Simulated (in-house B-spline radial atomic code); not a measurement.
# Tl³⁵⁺: ionisation energy by several methods

Aim: the ionisation energy of Tl³⁵⁺ by several methods, each as the difference of two self-consistent energies (Tl³⁵⁺ and the next ion, [Kr] 4d9).

The numbers are computed with in-house B-spline radial atomic code version 1 (scalar-relativistic (X2C), several functionals, spin-polarised; spherical all-electron atom at the radial basis limit), except any that are marked as measured or tabulated.

## 1. The system

- element: thallium (Z = 81)
- charge: +35
- electrons: 46
- configuration: [Kr] 4d10
- nucleus: Fermi, rms radius 5.476 fm

Outer shells as boxes (Hund's rule):

[Kr] 4d10
```
[Kr] core
4d [↑↓][↑↓][↑↓][↑↓][↑↓]
```

Where spins are not typed, each open shell is filled with up spins first.

## 2. M06-L

Input settings:

```ini
Z = 81
electrons = 46.0
configuration = [Kr] 4d10
hamiltonian = x2c
method = m06l
spin_polarised = True
nucleus = fermi
rms_radius = 5.4759
mass_number = 205
atomic_mass = 204.974427318
speed_of_light = 137.035999084
```

From the run's result record (rounded, not every field):

```text
status: converged
warnings: ["restarted with heavier damping", "states collapsed into the nucleus by a negative tau potential were left out of the aufbau"]
scf [iteration, energy, orbital gradient]:
  - [1, -19581.0417791, 0.355]
  - [2, -19581.075195, 0.00434]
  - [3, -19581.0752034, 0.00342]
  - [4, -19581.0752081, 0.00269]
  - [5, -19581.075211, 0.00212]
  - [6, -19581.0752125, 0.00167]
  - [7, -19581.0752129, 0.00132]
  - [8, -19581.0752095, 0.00104]
  - [9, -19581.0751883, 0.00099]
  - [10, -19581.0751123, 0.00229]
  - [11, -19581.0749421, 0.00398]
  - [12, -19581.075167, 0.0014]
  - [13, -19581.0751908, 0.000883]
  - [14, -19581.0751989, 0.000499]
  - [15, -19581.0752019, 0.000707]
  - [16, -19581.0752045, 0.00107]
  - [17, -19581.075089, 0.00221]
  - [18, -19581.075153, 0.00166]
  - [19, -19581.0750928, 0.0023]
  - [20, -19581.0750857, 0.00239]
  - [21, -19581.0557259, 0.0297]
  - [22, -19581.0751391, 0.00211]
  - [23, -19581.0752016, 0.000884]
  - [24, -19581.0751995, 0.000927]
  - [25, -19581.0752031, 0.000855]
  - [26, -19581.0752109, 0.000555]
  - [27, -19581.0752059, 0.000468]
  - [28, -19581.0752176, 0.000714]
  - [29, -19581.0752164, 0.000489]
  - [30, -19581.0752119, 0.000394]
  - [31, -19581.075219, 0.000424]
  - [32, -19581.0752197, 6.13e-05]
  - [33, -19581.0752182, 0.000604]
  - [34, -19581.0752193, 0.000644]
  - [35, -19581.0752193, 0.000648]
  - [36, -19581.0752192, 0.000721]
  - [37, -19581.0752192, 0.000458]
  - [38, -19581.0752196, 0.000365]
  - [39, -19581.0752198, 0.000172]
  - [40, -19581.0752198, 2.28e-05]
  - [41, -19581.0752198, 1.08e-05]
  - [42, -19581.0752198, 4.52e-06]
  - [43, -19581.0752198, 4.66e-06]
  - [44, -19581.0752198, 7.9e-07]
energy [hartree]: {"total": -19581.0752198, "kinetic": 22802.3296026, "nuclear": -47062.769408, "coulomb": 5009.10024226, "xc": -329.735656638}
orbitals [hartree, bohr; up spins, the down spins are equal]:
  - ["name", "occ", "eps", "<r>", "<r^2>", "<1/r>", "r_max"]
  - ["1s up", 1.0, -3188.4572, 0.015461, 0.00033868, 111.05, 0.0090324]
  - ["2s up", 1.0, -611.10905, 0.067862, 0.0055208, 26.173, 0.057933]
  - ["2p up", 3.0, -534.8643, 0.061722, 0.0046772, 20.945, 0.047684]
  - ["3s up", 1.0, -185.35741, 0.17586, 0.035503, 9.4458, 0.16362]
  - ["3p up", 3.0, -163.11328, 0.17704, 0.036427, 8.0603, 0.16296]
  - ["3d up", 5.0, -139.2036, 0.16123, 0.03035, 7.418, 0.13332]
  - ["4s up", 1.0, -76.5097, 0.36786, 0.15228, 4.2264, 0.35736]
  - ["4p up", 3.0, -68.54481, 0.38292, 0.16596, 3.7337, 0.37132]
  - ["4d up", 5.0, -59.222882, 0.38739, 0.17161, 3.4231, 0.36984]
sum_r [bohr^k]: {"-1": 606.6278, "1": 10.47032, "2": 3.649305}
ionisation_energy [hartree]: 60.2600496
```

It took 3.3 s on 1 thread, shared host.

The run also solves the next ion with the same method; the record keeps the difference, ionisation_energy. Meta-GGA runs start from a PBE run whose iterations are not counted.

## 3. OLYP

Settings: those of step 2 with these lines changed.

```diff
@@ -4,3 +4,3 @@
 hamiltonian = x2c
-method = m06l
+method = optx,lyp
 spin_polarised = True
```

Main fields:

```text
status: converged
scf [iteration, energy, orbital gradient]:
  - [1, -19505.4501947, 5.31]
  - [2, -19580.4921171, 1.25]
  - [3, -19585.9958678, 0.449]
  - [4, -19586.7279938, 0.161]
  - [5, -19586.8272324, 0.0449]
  - [6, -19586.8362709, 0.000924]
  - [7, -19586.8362734, 1.9e-05]
  - [8, -19586.8362734, 6.38e-07]
energy [hartree]: {"total": -19586.8362734, "kinetic": 22812.7944262, "nuclear": -47076.2620603, "coulomb": 5012.19755972, "xc": -335.566198995}
orbitals [hartree, bohr; up spins, the down spins are equal]:
  - ["name", "occ", "eps", "<r>"]
  - ["1s up", 1.0, -3184.5722, 0.015463]
  - ["2s up", 1.0, -609.46882, 0.067898]
  - ["2p up", 3.0, -533.85165, 0.061707]
  - ["3s up", 1.0, -184.54055, 0.17616]
  - ["3p up", 3.0, -162.60436, 0.17718]
  - ["3d up", 5.0, -138.99794, 0.16113]
  - ["4s up", 1.0, -76.173897, 0.36776]
  - ["4p up", 3.0, -68.341835, 0.3828]
  - ["4d up", 5.0, -59.216322, 0.38666]
sum_r [bohr^k]: {"-1": 606.8136, "1": 10.46268, "2": 3.644878}
ionisation_energy [hartree]: 60.2642375
```

Wall time 0.31 s (1 thread, shared host).

## 4. LDA (PW92)

Settings: those of step 3 with these lines changed.

```diff
@@ -4,3 +4,3 @@
 hamiltonian = x2c
-method = optx,lyp
+method = lda,pw
 spin_polarised = True
```

Main fields:

```text
status: converged
scf [iteration, energy, orbital gradient]:
  - [1, -19488.2162554, 5.24]
  - [2, -19561.9634276, 1.25]
  - [3, -19567.6801974, 0.442]
  - [4, -19568.4281202, 0.156]
  - [5, -19568.5266311, 0.0455]
  - [6, -19568.5361666, 0.000925]
  - [7, -19568.5361693, 1.62e-05]
  - [8, -19568.5361693, 3.55e-07]
energy [hartree]: {"total": -19568.5361693, "kinetic": 22782.7364046, "nuclear": -47042.6134142, "coulomb": 5008.35413021, "xc": -317.013289901}
orbitals [hartree, bohr; up spins, the down spins are equal]:
  - ["name", "occ", "eps", "<r>"]
  - ["1s up", 1.0, -3182.0253, 0.015474]
  - ["2s up", 1.0, -608.69389, 0.067945]
  - ["2p up", 3.0, -533.37945, 0.061722]
  - ["3s up", 1.0, -184.23669, 0.17636]
  - ["3p up", 3.0, -162.38897, 0.17734]
  - ["3d up", 5.0, -138.7733, 0.16129]
  - ["4s up", 1.0, -76.000458, 0.36813]
  - ["4p up", 3.0, -68.199588, 0.38324]
  - ["4d up", 5.0, -59.096903, 0.38712]
sum_r [bohr^k]: {"-1": 606.3384, "1": 10.47372, "2": 3.653917}
ionisation_energy [hartree]: 60.1473426
```

It took 0.45 s on 1 thread, shared host.

## 5. All methods side by side

| method | rung | total energy (hartree) | ΔSCF (eV) | −ε highest (eV) | ΔSCF less tabulated (eV) |
| --- | --- | --- | --- | --- | --- |
| LDA (PW92) | LDA | -19568.5362 | 1636.69 | 1608.11 (4d up) | +11.69 |
| OLYP | GGA | -19586.8363 | 1639.87 | 1611.36 (4d up) | +14.87 |
| M06-L | meta-GGA | -19581.0752 | 1639.76 | 1611.54 (4d up) | +14.76 |

What this shows: Tables give 1625 ± 5 eV (tabulated theoretical; NIST Atomic Spectra Database) for the ionisation energy. LDA (PW92) misses by +11.69 eV, the least, and OLYP by +14.87 eV (0.92 %), the most. Mean absolute error by rung (exchange-only levels left out): LDA 11.69 eV, GGA 14.87 eV, meta-GGA 14.76 eV. All methods miss on the same side by much the same amount, which points to something that they share. Relativistic terms that these runs lack can be as large as the gaps between close methods, so the nearest may be so by luck. Spin-orbit coupling is left out. Open shells are averaged (over orientations, and over spins where the run is restricted), while tables refer to the lowest levels.

Members of this set that are not shown: 4 used exact exchange with fractional occupations of an open shell, which is unsound here.

Cost against accuracy (CPU time on one thread of a shared host; * marks runs that also wrote radial tables):

| method | CPU time | miss (eV) |
| --- | --- | --- |
| OLYP | 0.31 s | +14.87 |
| LDA (PW92) | 0.45 s | +11.69 |
| M06-L | 3.3 s | +14.76 |
